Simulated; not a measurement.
# HfO2: B on a Hf site

Aim: put B on a Hf site into a supercell of HfO2 (Pca2_1 host), relax it, and see where its spin, its levels and any extra charge sit.

Program: an electronic-structure code. Level of theory: DFT PBE, scalar-relativistic, plane waves, PAW. These are calculated values, not measurements.

### 1 Starting point

Symmetry: Pca2_1, No. 29, orthorhombic system. Conventional cell: a = 5.219 Å, b = 5.005 Å, c = 5.033 Å, α = 90.00°, β = 90.00°, γ = 90.00°. Hf (site symmetry 1) has 7 O at 2.02 to 2.23 Å in its first shell of neighbours. O (site symmetry 1) has 3 Hf at 2.02 to 2.13 Å in its first shell of neighbours. Around O (site symmetry 1) lie 4 Hf at 2.11 to 2.23 Å.

Coordinates:

```
CELL_PARAMETERS angstrom
-5.21946 5.00476 5.03268
5.21946 -5.00476 5.03268
5.21946 5.00476 -5.03268
ATOMIC_POSITIONS crystal
Hf 0.25446 0.13722 0.15024
Hf 0.75446 0.63722 0.15024
Hf 0.75446 0.13722 0.65024
Hf 0.25446 0.63722 0.65024
Hf 0.00446 0.10422 0.36724
Hf 0.50446 0.60422 0.36724
Hf 0.50446 0.10422 0.86724
Hf 0.00446 0.60422 0.86724
Hf 0.98698 0.38722 0.13276
Hf 0.48698 0.88722 0.13276
Hf 0.48698 0.38722 0.63276
Hf 0.98698 0.88722 0.63276
Hf 0.73698 0.35422 0.34976
Hf 0.23698 0.85422 0.34976
Hf 0.23698 0.35422 0.84976
Hf 0.73698 0.85422 0.84976
O 0.22531 0.37357 0.21961
O 0.72531 0.87357 0.21961
O 0.72531 0.37357 0.71961
O 0.22531 0.87357 0.71961
O 0.97531 0.00570 0.10174
O 0.47531 0.50570 0.10174
O 0.47531 0.00570 0.60174
O 0.97531 0.50570 0.60174
O 0.47620 0.11312 0.09703
O 0.97620 0.61312 0.09703
O 0.97620 0.11312 0.59703
O 0.47620 0.61312 0.59703
O 0.72620 0.37917 0.11308
O 0.22620 0.87917 0.11308
O 0.22620 0.37917 0.61308
O 0.72620 0.87917 0.61308
O 0.26609 0.12917 0.40297
O 0.76609 0.62917 0.40297
O 0.76609 0.12917 0.90297
O 0.26609 0.62917 0.90297
O 0.51609 0.36312 0.38692
O 0.01609 0.86312 0.38692
O 0.01609 0.36312 0.88692
O 0.51609 0.86312 0.88692
O 0.65396 0.12357 0.39826
O 0.15396 0.62357 0.39826
O 0.15396 0.12357 0.89826
O 0.65396 0.62357 0.89826
O 0.90396 0.25570 0.28039
O 0.40396 0.75570 0.28039
O 0.40396 0.25570 0.78039
O 0.90396 0.75570 0.78039
```

The runs take a perfect supercell of 48 atoms; the defect goes to fractional position (0.255, 0.137, 0.150).

### 2 The perfect supercell

File input.yaml:

```yaml
crystal:
  lattice:
    - [-5.219463, 5.004764, 5.032685]
    - [5.219463, -5.004764, 5.032685]
    - [5.219463, 5.004764, -5.032685]
  atoms:
    - { symbol: Hf, position: [0.25446, 0.137223, 0.150243] }
    - { symbol: Hf, position: [0.75446, 0.637223, 0.150243] }
    - { symbol: Hf, position: [0.75446, 0.137223, 0.650243] }
    - { symbol: Hf, position: [0.25446, 0.637223, 0.650243] }
    - { symbol: Hf, position: [0.00446, 0.104217, 0.367237] }
    - { symbol: Hf, position: [0.50446, 0.604217, 0.367237] }
    - { symbol: Hf, position: [0.50446, 0.104217, 0.867237] }
    - { symbol: Hf, position: [0.00446, 0.604217, 0.867237] }
    - { symbol: Hf, position: [0.986981, 0.387223, 0.132763] }
    - { symbol: Hf, position: [0.486981, 0.887223, 0.132763] }
    - { symbol: Hf, position: [0.486981, 0.387223, 0.632763] }
    - { symbol: Hf, position: [0.986981, 0.887223, 0.632763] }
    - { symbol: Hf, position: [0.736981, 0.354217, 0.349757] }
    - { symbol: Hf, position: [0.236981, 0.854217, 0.349757] }
    - { symbol: Hf, position: [0.236981, 0.354217, 0.849757] }
    - { symbol: Hf, position: [0.736981, 0.854217, 0.849757] }
    - { symbol: O, position: [0.225311, 0.37357, 0.219614] }
    - { symbol: O, position: [0.725311, 0.87357, 0.219614] }
    - { symbol: O, position: [0.725311, 0.37357, 0.719614] }
    - { symbol: O, position: [0.225311, 0.87357, 0.719614] }
    - { symbol: O, position: [0.975311, 0.005697, 0.101741] }
    - { symbol: O, position: [0.475311, 0.505697, 0.101741] }
    - { symbol: O, position: [0.475311, 0.005697, 0.601741] }
    - { symbol: O, position: [0.975311, 0.505697, 0.601741] }
    - { symbol: O, position: [0.476205, 0.11312, 0.097033] }
    - { symbol: O, position: [0.976205, 0.61312, 0.097033] }
    - { symbol: O, position: [0.976205, 0.11312, 0.597033] }
    - { symbol: O, position: [0.476205, 0.61312, 0.597033] }
    - { symbol: O, position: [0.726205, 0.379172, 0.113084] }
    - { symbol: O, position: [0.226205, 0.879172, 0.113084] }
    - { symbol: O, position: [0.226205, 0.379172, 0.613084] }
    - { symbol: O, position: [0.726205, 0.879172, 0.613084] }
    - { symbol: O, position: [0.266088, 0.129172, 0.402967] }
    - { symbol: O, position: [0.766088, 0.629172, 0.402967] }
    - { symbol: O, position: [0.766088, 0.129172, 0.902967] }
    - { symbol: O, position: [0.266088, 0.629172, 0.902967] }
    - { symbol: O, position: [0.516088, 0.36312, 0.386916] }
    - { symbol: O, position: [0.016088, 0.86312, 0.386916] }
    - { symbol: O, position: [0.016088, 0.36312, 0.886916] }
    - { symbol: O, position: [0.516088, 0.86312, 0.886916] }
    - { symbol: O, position: [0.653956, 0.12357, 0.398259] }
    - { symbol: O, position: [0.153956, 0.62357, 0.398259] }
    - { symbol: O, position: [0.153956, 0.12357, 0.898259] }
    - { symbol: O, position: [0.653956, 0.62357, 0.898259] }
    - { symbol: O, position: [0.903956, 0.255697, 0.280386] }
    - { symbol: O, position: [0.403956, 0.755697, 0.280386] }
    - { symbol: O, position: [0.403956, 0.255697, 0.780386] }
    - { symbol: O, position: [0.903956, 0.755697, 0.780386] }
basis:
  ecutwfc: 420
  fft_grid_basis: typed
kpoints:
  mp_grid: { grid: [2, 2, 2] }
hamiltonian:
  xc: pbe
  pseudopotentials: { kind: paw }
scf:
  occupations: { method: gaussian, width: 0.05 }
output:
  forces: true
  stress: false
  eigenvalues: true
  bader: false
  write_density: true
  volumetric_format: npy
```

The run is started by

```bash
> dft run input.yaml --threads 4 --pin off --max-ram 10240MiB --backend cpu --events-out ev --progress --plain --runs-dir out
```

The program printed, cut to the lines that bear on the results:

```text
Warning: the atoms were moved onto the symmetric positions of the space group found under crystal.symmetry.tolerance 1.0e-5 (fractional; no operation is sought that the atoms, as they stand in a round, miss by more than twice it, and no atom is moved by as much as it), and the run uses [...]
Warning: RAYON_NUM_THREADS=4 ignored (pool sized by the plan → 4); use --threads N
[...]
Pseudopotentials: kind: paw
Pseudopotential: Hf, paw, valence charge 26, recommended cutoff 420 eV (normal), Hf.paw
Pseudopotential: O, paw, valence charge 6, recommended cutoff 420 eV (normal), O.paw
Functional definition: PBE
[...]
Crystal: 48 atoms, lattice volume = 525.859 Å³
Basis set: ecut = 420 eV, 10293 PW (Γ), exchange–correlation on 120×120×120 points (8 copies of the dense FFT grid, shifted against one another)
[...]
SCF iter   8: F=-269784.980348 eV  HF=-269784.980348 eV  |F-HF|=1.02e-8  |Δ(HF+E_count)|=   1.09e-7  Δρ=3.67e-6  dr2=6.04e-8  ethr=1.64e-11  ⟨swp⟩=10.0  Hψ=8104  notcnv=0
[...]
SCF converged after 8 iterations
Free energy (F): -269784.980348 eV
[...]
E sigma→0 (E₀):  -269784.980348 eV
Fermi energy:    17.492845 eV
[...]
--- Forces (eV/Å), atoms counted from 1 ---
  atom   1  Hf    -0.05227608     0.02670283     0.08950222
  atom   2  Hf    -0.05227608     0.02670283     0.08950222
  atom   3  Hf    -0.05227608     0.02670283     0.08950222
  atom   4  Hf    -0.05227608     0.02670283     0.08950222
  atom   5  Hf     0.05227608     0.02670283     0.08950222
  atom   6  Hf     0.05227608     0.02670283     0.08950222
  atom   7  Hf     0.05227608     0.02670283     0.08950222
  atom   8  Hf     0.05227608     0.02670283     0.08950222
[...]
--- Band table (eV; the first three rows and the last of 5) ---
[...]
```

Wall time 39 s (4 threads of Arm Neoverse N1, shared host); peak memory 3.7 GiB.

### 3 Relaxing the defect cell

Atoms within 3.2 Å of the site are nudged at random by about 0.03 Å, and the nearest get small starting moments, so that symmetry and spin can break.

input.yaml, as its differences from that of step 2:

```diff
@@ -6,3 +6,3 @@
   atoms:
-    - { symbol: Hf, position: [0.25446, 0.137223, 0.150243] }
+    - { symbol: B, position: [0.2520508337, 0.1365182071, 0.1491744775], spin: 0.5 }
     - { symbol: Hf, position: [0.75446, 0.637223, 0.150243] }
@@ -22,3 +22,3 @@
     - { symbol: Hf, position: [0.736981, 0.854217, 0.849757] }
-    - { symbol: O, position: [0.225311, 0.37357, 0.219614] }
+    - { symbol: O, position: [0.2258205765, 0.3746312869, 0.2238516548], spin: 0.5 }
     - { symbol: O, position: [0.725311, 0.87357, 0.219614] }
@@ -26,3 +26,3 @@
     - { symbol: O, position: [0.225311, 0.87357, 0.719614] }
-    - { symbol: O, position: [0.975311, 0.005697, 0.101741] }
+    - { symbol: O, position: [0.9771478716, 0.0024142037, 0.1055829472], spin: 0.5 }
     - { symbol: O, position: [0.475311, 0.505697, 0.101741] }
@@ -30,3 +30,3 @@
     - { symbol: O, position: [0.975311, 0.505697, 0.601741] }
-    - { symbol: O, position: [0.476205, 0.11312, 0.097033] }
+    - { symbol: O, position: [0.4691523959, 0.1091654807, 0.1002964455] }
     - { symbol: O, position: [0.976205, 0.61312, 0.097033] }
@@ -35,6 +35,6 @@
     - { symbol: O, position: [0.726205, 0.379172, 0.113084] }
-    - { symbol: O, position: [0.226205, 0.879172, 0.113084] }
+    - { symbol: O, position: [0.2221493616, 0.8768283058, 0.110691592], spin: 0.5 }
     - { symbol: O, position: [0.226205, 0.379172, 0.613084] }
     - { symbol: O, position: [0.726205, 0.879172, 0.613084] }
-    - { symbol: O, position: [0.266088, 0.129172, 0.402967] }
+    - { symbol: O, position: [0.2641825977, 0.1303224463, 0.4101781609], spin: 0.5 }
     - { symbol: O, position: [0.766088, 0.629172, 0.402967] }
@@ -42,3 +42,3 @@
     - { symbol: O, position: [0.266088, 0.629172, 0.902967] }
-    - { symbol: O, position: [0.516088, 0.36312, 0.386916] }
+    - { symbol: O, position: [0.5111720173, 0.3574701745, 0.384209475], spin: 0.5 }
     - { symbol: O, position: [0.016088, 0.86312, 0.386916] }
@@ -48,3 +48,3 @@
     - { symbol: O, position: [0.153956, 0.62357, 0.398259] }
-    - { symbol: O, position: [0.153956, 0.12357, 0.898259] }
+    - { symbol: O, position: [0.1495856767, 0.11656267, 0.8902331542], spin: 0.5 }
     - { symbol: O, position: [0.653956, 0.62357, 0.898259] }
@@ -54,2 +54,4 @@
     - { symbol: O, position: [0.903956, 0.755697, 0.780386] }
+magnetization:
+  spin_polarized: true
 basis:
@@ -67,5 +69,10 @@
   stress: false
-  eigenvalues: true
+  eigenvalues: false
   bader: false
-  write_density: true
+  write_density: false
   volumetric_format: npy
+  populations: true
+relax:
+  adjacent_minimum: "off"
+  max_steps: 30
+  f_tol: 0.05
```

The run is started by

```bash
> dft run input.yaml --threads 4 --pin off --max-ram 10240MiB --backend cpu --events-out ev --progress --plain --runs-dir out
```

The program printed:

```text
settings of this run that can trade accuracy for cost: output.eigenvalues: false. Do not mix this run's numbers with those of runs without the same settings; the input reference describes each key
Warning: RAYON_NUM_THREADS=4 ignored (pool sized by the plan → 4); use --threads N
Engine: dft, aarch64-unknown-linux-gnu
[... 1 set-up line as earlier in the session ...]
Pseudopotential: B, paw, valence charge 3, recommended cutoff 420 eV (normal), B.paw
[... 3 set-up lines as earlier in the session ...]
  parameter kappa = 0.804
  parameter beta = 0.06672455060314922
  exchange = pbe_x(kappa = kappa, mu = beta*pi^2/3)
  correlation = pbe_c(beta = beta)
Crystal: 48 atoms, lattice volume = 525.859 Å³
Basis set: ecut = 420 eV, 10293 PW (Γ), exchange–correlation on 120×120×120 points (8 copies of the dense FFT grid, shifted against one another)
Bands: 354, of which v1, the nominal top of the filled ones, is band 293 counted from 1 (292 counted from 0)
Symmetry: 1 space group operations
Space group: P1 (ITA 1), of the structure as read, at distance tolerance 8.1e-5 Å
Magnetic group: BNS 1.1 (UNI 1), of the structure as read, at distance tolerance 8.1e-5 Å
k-points: 8
Non-local potential: B, projectors of the file, l = 0: 2, l = 1: 2, l = 2: 1
Non-local potential: Hf, projectors of the file, l = 0: 3, l = 1: 2, l = 2: 2, l = 3: 3
Non-local potential: O, projectors of the file, l = 0: 2, l = 1: 2, l = 2: 1
PAW form: soft (Blöchl's): semilocal exchange-correlation on the pseudo side does not see the compensation charge
PAW one-centre angular grid: B, 110 points (default); XC on 64 Gauss nodes
PAW one-centre angular grid: Hf, 590 points (default); XC on 64 Gauss nodes
PAW one-centre angular grid: O, 110 points (default); XC on 64 Gauss nodes
Initial density: superposition of atomic densities (chi_scale 0.1, normalization cell, long waves kept (reshape's long-wave potential 0.33 eV rms))
Starting moments: Σ|m| = 3.5 μB on 7 of 48 sites
Initial wavefunctions: pseudopotential atomic-orbital guess
Functional: x = pbe(κ = 0.804, μ = 0.2195149727645171), c = pbe(β = 0.06672455060314922)
SCF iter   1: F=—  HF=-254223.838405 eV  |F-HF|=—  |Δ(HF+E_count)|=         —  Δρ=5.72e-2 (↑5.72e-2 ↓4.98e-2)  dr2=9.73e1  dr2_m=4.49e-1  M=1.000 μB ∫|m|=1.885 μB  β_m=0.30  ethr=3.10e-3  ⟨swp⟩=5.1  Hψ=17326  notcnv=0  defer=387
Mixer restart at iter 1: flushing history
preconditioner: auto → Kerker (q_TF=auto, 2.777 Å⁻¹)  [metal: Δε(μ)=0.011 eV  Ē_g=18.825 eV  σ=0.050 eV  W_gap=0.12  n_scr=188 (ndim 8)  ℏωp=38.1 eV  f_vac=0.000  D(μ)=6.70/eV (n_scr^D=26)]
spin=Collinear: Kerker preconditioning applied to the charge; magnetization (m = ρ↑ − ρ↓) channel mixes plain (no charge-response kernel on spin).
SCF iter   2: F=—  HF=-254210.950791 eV  |F-HF|=—  |Δ(HF+E_count)|=    1.29e1  Δρ=3.67e-2 (↑3.67e-2 ↓3.27e-2)  dr2=4.97e1  dr2_m=2.65e-1  M=1.000 μB ∫|m|=1.591 μB  β_m=0.53  ethr=3.10e-3  ⟨swp⟩=2.5  Hψ=10405  notcnv=0  defer=866
SCF iter   3: F=—  HF=-254205.907998 eV  |F-HF|=—  |Δ(HF+E_count)|=    5.04e0  Δρ=1.45e-2 (↑1.36e-2 ↓1.45e-2)  dr2=9.65e0  dr2_m=4.96e-2  M=1.000 μB ∫|m|=1.242 μB  β_m=0.58  ethr=3.10e-3  ⟨swp⟩=3.2  Hψ=11331  notcnv=0  defer=865
SCF iter   4: F=—  HF=-254205.861462 eV  |F-HF|=—  |Δ(HF+E_count)|=   4.65e-2  Δρ=7.06e-3 (↑6.12e-3 ↓7.06e-3)  dr2=1.88e0  dr2_m=2.50e-2  M=0.990 μB ∫|m|=1.162 μB  β_m=0.64  ethr=1.65e-3  ⟨swp⟩=2.2  Hψ=10848  notcnv=0  defer=871
SCF iter   5: F=—  HF=-254205.772415 eV  |F-HF|=—  |Δ(HF+E_count)|=   8.90e-2  Δρ=4.08e-3 (↑3.49e-3 ↓4.08e-3)  dr2=5.08e-1  dr2_m=1.22e-2  M=0.892 μB ∫|m|=1.056 μB  β_m=0.82  ethr=3.22e-4  ⟨swp⟩=2.9  Hψ=9146  notcnv=0  defer=880
SCF iter   6: F=—  HF=-254205.812747 eV  |F-HF|=—  |Δ(HF+E_count)|=   4.03e-2  Δρ=2.46e-3 (↑2.16e-3 ↓2.46e-3)  dr2=1.94e-1  dr2_m=2.15e-3  M=0.804 μB ∫|m|=0.941 μB  β_m=0.77  ethr=8.69e-5  ⟨swp⟩=2.0  Hψ=9537  notcnv=0  defer=880
[... 119 lines left out ...]
    - { symbol: O, position: [0.7270729555919423, 0.3692924134300267, 0.733659849276018] }
    - { symbol: O, position: [0.223311130488527, 0.871964907466964, 0.7260555509422516] }
    - { symbol: O, position: [1.0005818130566193, 0.02952181491110234, 0.09394391843198174] }
    - { symbol: O, position: [0.4794340592860192, 0.5069346793959691, 0.10433836876641986] }
    - { symbol: O, position: [0.47820070379602014, 0.00018255371568928758, 0.6034369888623179] }
    - { symbol: O, position: [0.9731377562022268, 0.5001916975064018, 0.6019090389698958] }
    - { symbol: O, position: [0.49733905549739965, 0.10920887300655283, 0.09973963196447536] }
    - { symbol: O, position: [0.9737926423217752, 0.6212909676933431, 0.09881638897034076] }
    - { symbol: O, position: [0.9827475990428403, 0.11361712846434269, 0.6050654933773262] }
    - { symbol: O, position: [0.46841140905341083, 0.6096472430103691, 0.5925640239603958] }
    - { symbol: O, position: [0.7266123998799038, 0.3801961916698229, 0.11125814147105381] }
    - { symbol: O, position: [0.23247614232748937, 0.8659999089223254, 0.10825261229844363] }
    - { symbol: O, position: [0.22818938056533716, 0.3776713287651278, 0.6149634228537113] }
    - { symbol: O, position: [0.7226293388953399, 0.8731845119274959, 0.609814136800262] }
    - { symbol: O, position: [0.27245806998068645, 0.1266903642071742, 0.4155057304904519] }
    - { symbol: O, position: [0.7704908947661339, 0.6310280635436016, 0.4031708480510906] }
    - { symbol: O, position: [0.7697327732463208, 0.12593748885449282, 0.907756978058059] }
    - { symbol: O, position: [0.2697662835296701, 0.6230874794116912, 0.900764026479898] }
    - { symbol: O, position: [0.5395938586836515, 0.38131015146404634, 0.4164870717508724] }
    - { symbol: O, position: [0.020847807108779454, 0.8653136511913673, 0.39204810964354847] }
    - { symbol: O, position: [0.02134355758750428, 0.36757777099738353, 0.8968768379860594] }
    - { symbol: O, position: [0.5110350716836584, 0.8543053005326895, 0.8788264580757696] }
    - { symbol: O, position: [0.657570596814495, 0.11929358358620804, 0.4025636363734991] }
    - { symbol: O, position: [0.15777322492024368, 0.6245153994724644, 0.3951325647159026] }
    - { symbol: O, position: [0.14021656259661613, 0.12257667039255554, 0.918734912831655] }
    - { symbol: O, position: [0.652808274969771, 0.6235762873484318, 0.897700967747268] }
    - { symbol: O, position: [0.9158043998909774, 0.2631401457397325, 0.2871284794812143] }
    - { symbol: O, position: [0.40605627352222423, 0.7496589698107745, 0.2808773716541941] }
    - { symbol: O, position: [0.39535639454225224, 0.24746917942737148, 0.7832499148113676] }
    - { symbol: O, position: [0.8950727674991059, 0.746571124818341, 0.7751383995627337] }
--- Löwdin populations: 48 sites ---
  site symbol       q [e]    m [muB]
     0      B      2.4355    -0.0013
     1     Hf     24.5924    -0.0009
     2     Hf     24.5912    -0.0012
     3     Hf     24.5795    -0.0010
     4     Hf     24.5509    -0.0041
     5     Hf     24.5556    -0.0057
     6     Hf     24.5924    -0.0025
     7     Hf     24.5840    -0.0049
     8     Hf     24.5893    -0.0011
     9     Hf     24.5729    -0.0119
    10     Hf     24.5855    -0.0119
    11     Hf     24.5640    -0.0019
    12     Hf     24.5670    -0.0071
    13     Hf     24.5787    -0.0145
    14     Hf     24.5733    -0.0024
    15     Hf     24.5570    -0.0007
    16      O      6.5546     0.0018
    17      O      6.6792     0.0093
    18      O      6.6653     0.0064
    19      O      6.6539     0.0046
    20      O      6.5415     0.0132
    21      O      6.6519     0.0152
    22      O      6.6639     0.0121
    23      O      6.6762     0.0101
    24      O      6.5945     0.0568
    25      O      6.6481     0.0099
    26      O      6.6683     0.0018
    27      O      6.6528     0.0060
    28      O      6.6474     0.0127
    29      O      6.5622     0.2641
    30      O      6.6458     0.0043
    31      O      6.6553     0.0071
    32      O      6.5834     0.1721
    33      O      6.6401     0.0321
    34      O      6.6697     0.0028
    35      O      6.6529     0.0083
    36      O      6.6050     0.1391
    37      O      6.6582     0.0322
    38      O      6.6687     0.0012
    39      O      6.6454     0.0039
    40      O      6.6466     0.0138
    41      O      6.6623     0.0036
    42      O      6.5354     0.0011
    43      O      6.6643     0.0083
    44      O      6.6691     0.0184
    45      O      6.6539     0.1084
    46      O      6.6620     0.0445
    47      O      6.6471     0.0127
  spilling = 0.002575 (of n_electrons = 585.000000)
settings of this run that can trade accuracy for cost: output.eigenvalues: false. Do not mix this run's numbers with those of runs without the same settings; the input reference describes each key
```

Wall time 51 min (4 threads of Arm Neoverse N1, shared host); peak memory 4.8 GiB.

| step | energy from step 1 (eV) | largest force component (eV/Å) |
| --- | --- | --- |
| 1 | 0.000 | 2.430 |
| 2 | -1.276 | 1.797 |
| 3 | -2.515 | 2.798 |
| 4 | -3.446 | 2.253 |
| 5 | -4.294 | 1.491 |
| 6 | -4.955 | 1.126 |
| 7 | -5.612 | 2.232 |
| 8 | -6.304 | 2.386 |
| 9 | -6.853 | 1.621 |
| 10 | -7.043 | 0.550 |
| 11 | -7.102 | 0.403 |
| 12 | -7.125 | 0.075 |
| 13 | -7.127 | 0.042 |

(Part 1 of 3 ends here.)
